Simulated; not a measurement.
# CH8Ge2: single points with varied inputs

Aim: run CH8Ge2 under a spread of inputs, and see what each costs and gives.

Method: the settings change from run to run; program: unnamed code, Gaussian basis.

### Step 1. The relaxed structure

The structure was relaxed beforehand with PBE0-D4 in a triple-zeta def2 set.

SMILES `[GeH3][CH2][GeH3]`, 11 atoms, charge 0, spin multiplicity 1.

Atoms are counted from 1 here; the program's logs count them from 0.

Bond lengths: Ge1–C2 1.955 Å, Ge1–H4 1.540 Å, Ge1–H5 1.539 Å, Ge1–H6 1.539 Å, C2–Ge3 1.955 Å, C2–H7 1.092 Å, C2–H8 1.092 Å, Ge3–H9 1.539 Å, Ge3–H10 1.539 Å, Ge3–H11 1.540 Å. Angles: C2–Ge1–H4 110.7°, C2–Ge1–H5 109.9°, C2–Ge1–H6 109.9°, H4–Ge1–H5 108.8°, H4–Ge1–H6 108.8°, H5–Ge1–H6 108.7°, Ge1–C2–Ge3 113.8°, Ge1–C2–H7 108.8°, Ge1–C2–H8 108.8°, Ge3–C2–H7 108.8°, Ge3–C2–H8 108.8°, H7–C2–H8 107.6°, C2–Ge3–H9 109.9°, C2–Ge3–H10 109.9°, C2–Ge3–H11 110.7°, H9–Ge3–H10 108.7°, H9–Ge3–H11 108.8°, H10–Ge3–H11 108.8°.

### Step 2. BHLYP/cc-pVDZ

Set apart from the defaults: a grid of angular degree 47, D4 dispersion, high accuracy.

The input, in.yaml:

```yaml
crystal:
  periodic: [false, false, false]
  atoms:
    - {symbol: Ge, position_ang: [-1.118865, 1.057680, -0.588779]}
    - {symbol: C, position_ang: [-0.279038, -0.690729, -0.344779]}
    - {symbol: Ge, position_ang: [1.303386, -0.652786, 0.802512]}
    - {symbol: H, position_ang: [-2.352917, 0.944870, -1.502551]}
    - {symbol: H, position_ang: [-0.116204, 2.035677, -1.226598]}
    - {symbol: H, position_ang: [-1.559502, 1.621584, 0.773744]}
    - {symbol: H, position_ang: [0.004338, -1.085268, -1.323207]}
    - {symbol: H, position_ang: [-1.011428, -1.376381, 0.087378]}
    - {symbol: H, position_ang: [0.924211, -0.132619, 2.200464]}
    - {symbol: H, position_ang: [2.365339, 0.283500, 0.198981]}
    - {symbol: H, position_ang: [1.906177, -2.062526, 0.943434]}
basis:
  gaussian: {orbitals: cc-pVDZ, final_grid: {core_spheres: 20, valence_spheres: 16, degree: 47}}
hamiltonian: {xc: {name: BHLYP}, dispersion: d4}
accuracy: high
```

On the command line:

```
dft run in.yaml --threads 4 --pin off --events-out ev --progress --plain --max-ram 10444MiB
```

Standard output:

```text
Functional definition: BHLYP
  name "BHLYP"
  cite "Becke, J. Chem. Phys. 98, 1372 (1993) doi:10.1063/1.464304"
  cite "Becke, Phys. Rev. A 38, 3098 (1988) doi:10.1103/PhysRevA.38.3098"
  cite "Lee, Yang & Parr, Phys. Rev. B 37, 785 (1988) doi:10.1103/PhysRevB.37.785"
  parameter a = 0.5
  exchange = (1 - a)*b88_x + a*exact_x
  correlation = lyp_c
2592 factors; integrals over basis functions are off by at most 4.6e-9 eV
mean field evaluation 1: about -114197.0705 eV, gradient 3.3e1 eV
mean field evaluation 2: about -114196.9880 eV, gradient 3.1e1 eV
mean field evaluation 4: about -114199.6511 eV, gradient 3.9e-1 eV
mean field evaluation 8: about -114199.8773 eV, gradient 5.1e-2 eV
mean field evaluation 16: about -114199.8773 eV, gradient 5.4e-6 eV
mean field -114199.87730434 eV, -4196.7680834773 hartree, gradient 4.5e-8 eV, S^2 0.000000; 0 other end points of the search recorded, 0 dependent functions left out
reference -114199.87733643 eV, -4196.7680846568 hartree; 39, 39 occupied and 69, 69 virtual orbitals, 2592 factors
Total energy: -114200.16316861 eV, -4196.7785887956 hartree
```

It took 4.5 s on 4 threads of Arm Neoverse V2, shared host; peak memory 0.54 GiB.

### Step 3. r2SCAN0/def2-TZVP

This run has D4 dispersion, high accuracy.

in.yaml, as its differences from that of step 2:

```diff
@@ -15,4 +15,5 @@
 basis:
-  gaussian: {orbitals: cc-pVDZ, final_grid: {core_spheres: 20, valence_spheres: 16, degree: 47}}
-hamiltonian: {xc: {name: BHLYP}, dispersion: d4}
+  gaussian: {orbitals: def2-TZVP}
+hamiltonian: {xc: {name: r2SCAN0}, dispersion: d4}
 accuracy: high
+output: {forces: true}
```

Launched as before.

Standard output, cut to the lines that bear on the results:

```text
Functional definition: r2SCAN0
  name "r2SCAN0"
  cite "Bursch, Neugebauer, Ehlert & Grimme, J. Chem. Phys. 156, 134105 (2022) doi:10.1063/5.0086040"
  cite "Furness, Kaplan, Ning, Perdew & Sun, J. Phys. Chem. Lett. 11, 8208 (2020) doi:10.1021/acs.jpclett.0c02405"
  cite "Furness, Kaplan, Ning, Perdew & Sun, J. Phys. Chem. Lett. 11, 9248 (2020) doi:10.1021/acs.jpclett.0c03077"
  parent r2scan
[...]
3197 factors; integrals over basis functions are off by at most 4.5e-9 eV
[...]
mean field -114201.73464061 eV, -4196.8363393263 hartree, gradient 3.0e-8 eV, S^2 0.000000; 0 other end points of the search recorded, 0 dependent functions left out
[...]
reference -114201.73464140 eV, -4196.8363393556 hartree; 39, 39 occupied and 136, 136 virtual orbitals, 3197 factors
Total energy: -114201.79615646 eV, -4196.8385999922 hartree
[...]
Atom 1 at    -0.279038    -0.690729    -0.344779 Å, force    -0.010445    -0.025328    -0.013061 eV/Å
Atom 2 at     1.303386    -0.652786     0.802512 Å, force     0.013179     0.004714     0.010553 eV/Å
Atom 3 at    -2.352917     0.944870    -1.502551 Å, force     0.114080     0.009577     0.084407 eV/Å
Atom 4 at    -0.116204     2.035677    -1.226598 Å, force    -0.091275    -0.090449     0.057894 eV/Å
Atom 5 at    -1.559502     1.621584     0.773744 Å, force     0.040315    -0.052687    -0.124349 eV/Å
Atom 6 at     0.004338    -1.085268    -1.323207 Å, force    -0.038807     0.051121     0.130480 eV/Å
Atom 7 at    -1.011428    -1.376381     0.087378 Å, force     0.097534     0.090073    -0.059042 eV/Å
Atom 8 at     0.924211    -0.132619     2.200464 Å, force     0.033608    -0.047930    -0.128224 eV/Å
Atom 9 at     2.365339     0.283500     0.198981 Å, force    -0.097697    -0.085960     0.054185 eV/Å
Atom 10 at     1.906177    -2.062526     0.943434 Å, force    -0.056301     0.129868    -0.013437 eV/Å
Dipole moment:    -0.054979    -0.132264    -0.066903 e Å
```

Wall time 19 s (4 threads of Arm Neoverse V2, shared host); peak memory 1 GiB.

Largest force 0.145 eV/Å, dipole 0.76 D.

### Step 4. RPA/aug-pcseg-2

Set apart from the defaults: density fitting with cc-pVTZ-jkfit, relativity set to scalar.

in.yaml, as its differences from that of step 3:

```diff
@@ -15,5 +15,4 @@
 basis:
-  gaussian: {orbitals: def2-TZVP}
-hamiltonian: {xc: {name: r2SCAN0}, dispersion: d4}
-accuracy: high
-output: {forces: true}
+  gaussian: {orbitals: aug-pcseg-2, fitting: {mean_field: cc-pVTZ-jkfit}}
+hamiltonian: {xc: {name: HF}, pseudopotentials: {relativity: scalar}}
+correlation: {method: rpa}
```

Same command.

Standard output:

```text
Functional definition: HF
  name "HF"
  cite "Fock, Z. Phys. 61, 126 (1930) doi:10.1007/BF01340294"
  parent pbe
  exchange = exact_x
  correlation = 0
733 factors; integrals over basis functions are off by at most 8.1e-1 eV
mean field evaluation 1: about -115040.9062 eV, gradient 3.0e1 eV
mean field evaluation 2: about -115043.0204 eV, gradient 1.5e1 eV
mean field evaluation 4: about -115043.6236 eV, gradient 2.9e-1 eV
mean field -115043.62636343 eV, -4227.7752894852 hartree, gradient 6.3e-7 eV, S^2 0.000000; 0 other end points of the search recorded, 0 dependent functions left out
19 core orbitals not correlated: weight in the atoms' cores, before any rotation towards them, 1.000 or more for the frozen orbitals, at most 0.000 for the correlated occupied ones
reference -115043.62636343 eV, -4227.7752894852 hartree; 20, 20 occupied and 309, 309 virtual orbitals, 733 factors
Total energy: -115064.02978668 eV, -4228.5251014600 hartree
Relativity: scalar
```

Wall time 4.7 s (4 threads of Arm Neoverse V2, shared host); peak memory 0.72 GiB.

### Step 5. PBE0-DH/6-31G*

Options: charge +1, multiplicity 2.

in.yaml, as its differences from that of step 4:

```diff
@@ -15,4 +15,5 @@
 basis:
-  gaussian: {orbitals: aug-pcseg-2, fitting: {mean_field: cc-pVTZ-jkfit}}
-hamiltonian: {xc: {name: HF}, pseudopotentials: {relativity: scalar}}
-correlation: {method: rpa}
+  gaussian: {orbitals: "6-31G*"}
+total_charge: 1
+magnetization: {spin_polarized: true, initial_magnetization: 1}
+hamiltonian: {xc: {name: PBE0-DH}}
```

Same command.

Standard output, cut to the lines that bear on the results:

```text
Functional definition: PBE0-DH
  name "PBE0-DH"
  cite "Brémond & Adamo, J. Chem. Phys. 135, 024106 (2011) doi:10.1063/1.3604569"
  cite "Perdew, Burke & Ernzerhof, Phys. Rev. Lett. 77, 3865 (1996) doi:10.1103/PhysRevLett.77.3865"
[...]
1018 factors; integrals over basis functions are off by at most 4.9e-4 eV
[...]
mean field -114153.56777539 eV, -4195.0662396782 hartree, gradient 3.2e-6 eV, S^2 0.763458; 8 other end points of the search recorded, 0 dependent functions left out
19 core orbitals not correlated: weight in the atoms' cores, before any rotation towards them, 1.000 or more for the frozen orbitals, at most 0.000 for the correlated occupied ones
reference -114153.56779715 eV, -4195.0662404779 hartree; 20, 19 occupied and 62, 63 virtual orbitals, 1018 factors
second order -20.87073058 eV of doubles, -0.00000000 eV of singles
Total energy: -114156.17663847 eV, -4195.1621136281 hartree
```

Run time: 8 s. Hardware: 4 threads of Arm Neoverse V2, shared host; peak memory 0.45 GiB.

⟨S²⟩ 0.763.

### Step 6. r2SCAN/def2-TZVPD

in.yaml, as its differences from that of step 5:

```diff
@@ -15,5 +15,4 @@
 basis:
-  gaussian: {orbitals: "6-31G*"}
-total_charge: 1
-magnetization: {spin_polarized: true, initial_magnetization: 1}
-hamiltonian: {xc: {name: PBE0-DH}}
+  gaussian: {orbitals: def2-TZVPD}
+hamiltonian: {xc: {name: r2SCAN}}
+output: {forces: true}
```

The command is unchanged.

Standard output, cut to the lines that bear on the results:

```text
Functional definition: r2SCAN
  name "r2SCAN"
  cite "Furness, Kaplan, Ning, Perdew & Sun, J. Phys. Chem. Lett. 11, 8208 (2020) doi:10.1021/acs.jpclett.0c02405"
  cite "Furness, Kaplan, Ning, Perdew & Sun, J. Phys. Chem. Lett. 11, 9248 (2020) doi:10.1021/acs.jpclett.0c03077"
  parent r2scan
[...]
1328 factors; their error is unknown
[...]
mean field -114202.80645531 eV, -4196.8757277901 hartree, gradient 1.4e-5 eV, S^2 0.000000; 0 other end points of the search recorded, 0 dependent functions left out
[...]
reference -114202.80646934 eV, -4196.8757283057 hartree; 39, 39 occupied and 178, 178 virtual orbitals, 1328 factors
Total energy: -114202.80646934 eV, -4196.8757283057 hartree
Atom 0 at    -1.118865     1.057680    -0.588779 Å, force    -0.028184     0.082395    -0.003190 eV/Å
Atom 1 at    -0.279038    -0.690729    -0.344779 Å, force    -0.006761    -0.016476    -0.008584 eV/Å
Atom 2 at     1.303386    -0.652786     0.802512 Å, force     0.068310     0.014236     0.052215 eV/Å
Atom 3 at    -2.352917     0.944870    -1.502551 Å, force     0.040598     0.003827     0.030202 eV/Å
Atom 4 at    -0.116204     2.035677    -1.226598 Å, force    -0.037489    -0.036628     0.022920 eV/Å
Atom 5 at    -1.559502     1.621584     0.773744 Å, force     0.015716    -0.021353    -0.050676 eV/Å
Atom 6 at     0.004338    -1.085268    -1.323207 Å, force     0.000589    -0.007256    -0.009884 eV/Å
Atom 7 at    -1.011428    -1.376381     0.087378 Å, force    -0.007614    -0.009727     0.001328 eV/Å
Atom 8 at     0.924211    -0.132619     2.200464 Å, force     0.013830    -0.020019    -0.051775 eV/Å
Atom 9 at     2.365339     0.283500     0.198981 Å, force    -0.039203    -0.035454     0.021927 eV/Å
Atom 10 at     1.906177    -2.062526     0.943434 Å, force    -0.019792     0.046456    -0.004485 eV/Å
Dipole moment:    -0.055755    -0.134133    -0.067849 e Å
```

Wall time 6.5 s (4 threads of Arm Neoverse V2, shared host); peak memory 0.33 GiB.

Largest force 0.087 eV/Å, dipole 0.77 D.

### Step 7. BHLYP/x2c-TZVPPall

Options: multiplicity 3, density fitting with def2-universal-jkfit, D3(BJ) with three-body dispersion.

in.yaml, as its differences from that of step 6:

```diff
@@ -15,4 +15,5 @@
 basis:
-  gaussian: {orbitals: def2-TZVPD}
-hamiltonian: {xc: {name: r2SCAN}}
+  gaussian: {orbitals: x2c-TZVPPall, fitting: {mean_field: def2-universal-jkfit}}
+magnetization: {spin_polarized: true, initial_magnetization: 2}
+hamiltonian: {xc: {name: BHLYP}, dispersion: d3bjatm}
 output: {forces: true}
```

Same command.

Standard output, cut to the lines that bear on the results:

```text
Functional definition: BHLYP
  name "BHLYP"
  cite "Becke, J. Chem. Phys. 98, 1372 (1993) doi:10.1063/1.464304"
  cite "Becke, Phys. Rev. A 38, 3098 (1988) doi:10.1103/PhysRevA.38.3098"
  cite "Lee, Yang & Parr, Phys. Rev. B 37, 785 (1988) doi:10.1103/PhysRevB.37.785"
[...]
751 factors; integrals over basis functions are off by at most 1.1e0 eV
[...]
mean field -115380.81118869 eV, -4240.1666032617 hartree, gradient 1.8e-6 eV, S^2 2.010311; 6 other end points of the search recorded, 0 dependent functions left out
[...]
reference -115380.81140387 eV, -4240.1666111693 hartree; 40, 38 occupied and 199, 201 virtual orbitals, 751 factors
Total energy: -115381.14914736 eV, -4240.1790230138 hartree
Relativity: scalar
Atom 0 at    -1.118865     1.057680    -0.588779 Å, force    -0.909196     3.736298     0.116573 eV/Å
Atom 1 at    -0.279038    -0.690729    -0.344779 Å, force    -1.375835    -3.310682    -1.674120 eV/Å
Atom 2 at     1.303386    -0.652786     0.802512 Å, force     2.897484     1.048113     2.303159 eV/Å
Atom 3 at    -2.352917     0.944870    -1.502551 Å, force     0.153017    -0.366647     0.034395 eV/Å
Atom 4 at    -0.116204     2.035677    -1.226598 Å, force    -0.092543    -0.423944     0.148543 eV/Å
Atom 5 at    -1.559502     1.621584     0.773744 Å, force     0.187541    -0.343925    -0.238881 eV/Å
Atom 6 at     0.004338    -1.085268    -1.323207 Å, force    -0.028056    -0.003443     0.044463 eV/Å
Atom 7 at    -1.011428    -1.376381     0.087378 Å, force     0.031859     0.013279    -0.039197 eV/Å
Atom 8 at     0.924211    -0.132619     2.200464 Å, force    -0.133131    -0.117383    -0.423118 eV/Å
Atom 9 at     2.365339     0.283500     0.198981 Å, force    -0.412031    -0.198382    -0.034985 eV/Å
Atom 10 at     1.906177    -2.062526     0.943434 Å, force    -0.319109    -0.033285    -0.236832 eV/Å
Dipole moment:    -0.062214    -0.149870    -0.075883 e Å
```

It took 25 s on 4 threads of Arm Neoverse V2, shared host; peak memory 0.81 GiB.

Largest force 3.957 eV/Å, dipole 0.86 D, ⟨S²⟩ 2.010.

### Step 8. CAM-B3LYP/aug-pcseg-2

Set apart from the defaults: density fitting with def2-universal-jkfit, high accuracy, the search for lower states set to off.

in.yaml, as its differences from that of step 7:

```diff
@@ -15,5 +15,5 @@
 basis:
-  gaussian: {orbitals: x2c-TZVPPall, fitting: {mean_field: def2-universal-jkfit}}
-magnetization: {spin_polarized: true, initial_magnetization: 2}
-hamiltonian: {xc: {name: BHLYP}, dispersion: d3bjatm}
-output: {forces: true}
+  gaussian: {orbitals: aug-pcseg-2, fitting: {mean_field: def2-universal-jkfit}}
+hamiltonian: {xc: {name: CAM-B3LYP}}
+accuracy: high
+scf: {lower_state_search: off}
```

Same command.

Standard output, cut to the lines that bear on the results:

```text
Functional definition: CAM-B3LYP
  name "CAM-B3LYP"
  cite "Yanai, Tew & Handy, Chem. Phys. Lett. 393, 51 (2004) doi:10.1016/j.cplett.2004.06.011"
  cite "Iikura, Tsuneda, Yanai & Hirao, J. Chem. Phys. 115, 3540 (2001) doi:10.1063/1.1383587"
  cite "Becke, Phys. Rev. A 38, 3098 (1988) doi:10.1103/PhysRevA.38.3098"
  cite "Lee, Yang & Parr, Phys. Rev. B 37, 785 (1988) doi:10.1103/PhysRevB.37.785"
  cite "Vosko, Wilk & Nusair, Can. J. Phys. 58, 1200 (1980) doi:10.1139/p80-159"
[...]
  # Exact exchange under (alpha + beta erf(omega r))/r, Becke's under what is left of 1/r.
[...]
751 factors; integrals over basis functions are off by at most 1.2e0 eV
751 factors; integrals over basis functions are off by at most 1.1e-2 eV
[...]
mean field -114212.40020276 eV, -4197.2282915060 hartree, gradient 9.0e-8 eV, S^2 0.000000; 0 other end points of the search recorded, 0 dependent functions left out
reference -114212.40023106 eV, -4197.2282925460 hartree; 39, 39 occupied and 309, 309 virtual orbitals, 751 factors
Total energy: -114212.40023106 eV, -4197.2282925460 hartree
Checks for a lower state left out: stability, starts, cluster_reference, orbital_swaps, neighbouring_geometries, increment
```

Wall time 9.5 s (4 threads of Arm Neoverse V2, shared host); peak memory 1.2 GiB.

### Step 9. B2GP-PLYP/def2-mTZVP

in.yaml, as its differences from that of step 8:

```diff
@@ -15,5 +15,4 @@
 basis:
-  gaussian: {orbitals: aug-pcseg-2, fitting: {mean_field: def2-universal-jkfit}}
-hamiltonian: {xc: {name: CAM-B3LYP}}
-accuracy: high
-scf: {lower_state_search: off}
+  gaussian: {orbitals: def2-mTZVP}
+hamiltonian: {xc: {name: B2GP-PLYP}}
+output: {forces: true}
```

Launched as before.

Standard output, cut to the lines that bear on the results:

```text
Functional definition: B2GP-PLYP
  name "B2GP-PLYP"
  cite "Karton, Tarnopolsky, Lamère, Schatz & Martin, J. Phys. Chem. A 112, 12868 (2008) doi:10.1021/jp801805p"
  cite "Becke, Phys. Rev. A 38, 3098 (1988) doi:10.1103/PhysRevA.38.3098"
  cite "Lee, Yang & Parr, Phys. Rev. B 37, 785 (1988) doi:10.1103/PhysRevB.37.785"
[...]
1145 factors; integrals over basis functions are off by at most 1.1e-3 eV
[...]
mean field -114166.53608854 eV, -4195.5428163962 hartree, gradient 3.0e-6 eV, S^2 0.000000; 0 other end points of the search recorded, 0 dependent functions left out
19 core orbitals not correlated: weight in the atoms' cores, before any rotation towards them, 1.000 or more for the frozen orbitals, at most 0.000 for the correlated occupied ones
reference -114166.53622640 eV, -4195.5428214627 hartree; 20, 20 occupied and 76, 76 virtual orbitals, 1145 factors
[...]
Atom 1 at    -0.279038    -0.690729    -0.344779 Å, force    -0.054726    -0.131853    -0.066938 eV/Å
Atom 2 at     1.303386    -0.652786     0.802512 Å, force     0.118534    -0.024849     0.080292 eV/Å
Atom 3 at    -2.352917     0.944870    -1.502551 Å, force     0.045321     0.017314     0.036397 eV/Å
Atom 4 at    -0.116204     2.035677    -1.226598 Å, force    -0.047436    -0.030827     0.024285 eV/Å
Atom 5 at    -1.559502     1.621584     0.773744 Å, force     0.012558    -0.013611    -0.058678 eV/Å
Atom 6 at     0.004338    -1.085268    -1.323207 Å, force    -0.053441     0.016164     0.112986 eV/Å
Atom 7 at    -1.011428    -1.376381     0.087378 Å, force     0.083138     0.055189    -0.076863 eV/Å
Atom 8 at     0.924211    -0.132619     2.200464 Å, force     0.025130    -0.022484    -0.051471 eV/Å
Atom 9 at     2.365339     0.283500     0.198981 Å, force    -0.034650    -0.039897     0.031622 eV/Å
Atom 10 at     1.906177    -2.062526     0.943434 Å, force    -0.013710     0.058982     0.002493 eV/Å
Dipole moment:    -0.053667    -0.129108    -0.065308 e Å
```

Run time: 5.5 s. Hardware: 4 threads of Arm Neoverse V2, shared host; peak memory 0.31 GiB.

Largest force 0.158 eV/Å, dipole 0.74 D.

### Step 10. SPW92/cc-pVTZ

in.yaml, as its differences from that of step 9:

```diff
@@ -15,4 +15,4 @@
 basis:
-  gaussian: {orbitals: def2-mTZVP}
-hamiltonian: {xc: {name: B2GP-PLYP}}
+  gaussian: {orbitals: cc-pVTZ}
+hamiltonian: {xc: {name: SPW92}}
 output: {forces: true}
```

Same command.

Standard output, cut to the lines that bear on the results:

```text
Functional definition: SPW92
  name "SPW92"
  cite "Dirac, Proc. Camb. Phil. Soc. 26, 376 (1930) doi:10.1017/S0305004100016108"
  cite "Slater, Phys. Rev. 81, 385 (1951) doi:10.1103/PhysRev.81.385"
  cite "Perdew & Wang, Phys. Rev. B 45, 13244 (1992) doi:10.1103/PhysRevB.45.13244"
[...]
1358 factors; their error is unknown
[...]
mean field -114022.21429904 eV, -4190.2390884569 hartree, gradient 1.4e-5 eV, S^2 0.000000; 0 other end points of the search recorded, 0 dependent functions left out
[...]
reference -114022.21434344 eV, -4190.2390900885 hartree; 39, 39 occupied and 189, 189 virtual orbitals, 1358 factors
Total energy: -114022.21434344 eV, -4190.2390900885 hartree
Atom 0 at    -1.118865     1.057680    -0.588779 Å, force     0.142099    -0.210768     0.058981 eV/Å
Atom 1 at    -0.279038    -0.690729    -0.344779 Å, force     0.177940     0.427809     0.216075 eV/Å
Atom 2 at     1.303386    -0.652786     0.802512 Å, force    -0.213144     0.040071    -0.145085 eV/Å
Atom 3 at    -2.352917     0.944870    -1.502551 Å, force     0.006737    -0.005309     0.003868 eV/Å
Atom 4 at    -0.116204     2.035677    -1.226598 Å, force     0.000088    -0.010652     0.008517 eV/Å
Atom 5 at    -1.559502     1.621584     0.773744 Å, force     0.009971    -0.007775    -0.005167 eV/Å
Atom 6 at     0.004338    -1.085268    -1.323207 Å, force     0.080717    -0.081958    -0.241235 eV/Å
Atom 7 at    -1.011428    -1.376381     0.087378 Å, force    -0.179933    -0.156775     0.120553 eV/Å
Atom 8 at     0.924211    -0.132619     2.200464 Å, force    -0.003732     0.001895    -0.013047 eV/Å
Atom 9 at     2.365339     0.283500     0.198981 Å, force    -0.013616    -0.001008     0.000645 eV/Å
Atom 10 at     1.906177    -2.062526     0.943434 Å, force    -0.007127     0.004471    -0.004105 eV/Å
Dipole moment:    -0.054380    -0.130817    -0.066163 e Å
```

It took 1.8 s on 4 threads of Arm Neoverse V2, shared host; peak memory 0.31 GiB.

Largest force 0.511 eV/Å, dipole 0.75 D.

### Step 11. The runs in one table

```
                level  charge  multiplicity  geometry  functions  energy (eV)   time
        BHLYP/cc-pVDZ       0             1   relaxed        108  -114200.163  4.5 s
    r2SCAN0/def2-TZVP       0             1   relaxed        175  -114201.796   19 s
      RPA/aug-pcseg-2       0             1   relaxed        348  -115064.030  4.7 s
       PBE0-DH/6-31G*       1             2   relaxed        101  -114156.177    8 s
    r2SCAN/def2-TZVPD       0             1   relaxed        217  -114202.806  6.5 s
   BHLYP/x2c-TZVPPall       0             3   relaxed        239  -115381.149   25 s
CAM-B3LYP/aug-pcseg-2       0             1   relaxed        348  -114212.400  9.5 s
 B2GP-PLYP/def2-mTZVP       0             1   relaxed        115  -114172.870  5.5 s
        SPW92/cc-pVTZ       0             1   relaxed        228  -114022.214  1.8 s
```

### Step 12. Outcome

| quantity | value |
| --- | --- |
| runs | 9 |
| quickest | SPW92/cc-pVTZ, 1.8 s |
| slowest | BHLYP/x2c-TZVPPall, 25 s |
| spread of total energies, same state and geometry | 1041.8 eV |
| dipole, same state and geometry | 0.74 to 0.77 D |

In words: BHLYP/x2c-TZVPPall took 14 times as long as SPW92/cc-pVTZ. The jobs differ in tasks and options as well as level. The totals spread over 1042 eV; they can't be compared across methods or bases. Some of these runs are scalar-relativistic and others not, which shifts the totals of all-electron atoms past neon by several eV an atom and more; core potentials, where a basis has them, take the core out of the total altogether. At the PBE0-D4/def2-TZVP geometry and in the same state, the sound runs without point charges leave forces up to 0.51 eV/Å (SPW92/cc-pVTZ). At that geometry and state the dipole changes by 4 % between the lowest and highest value.
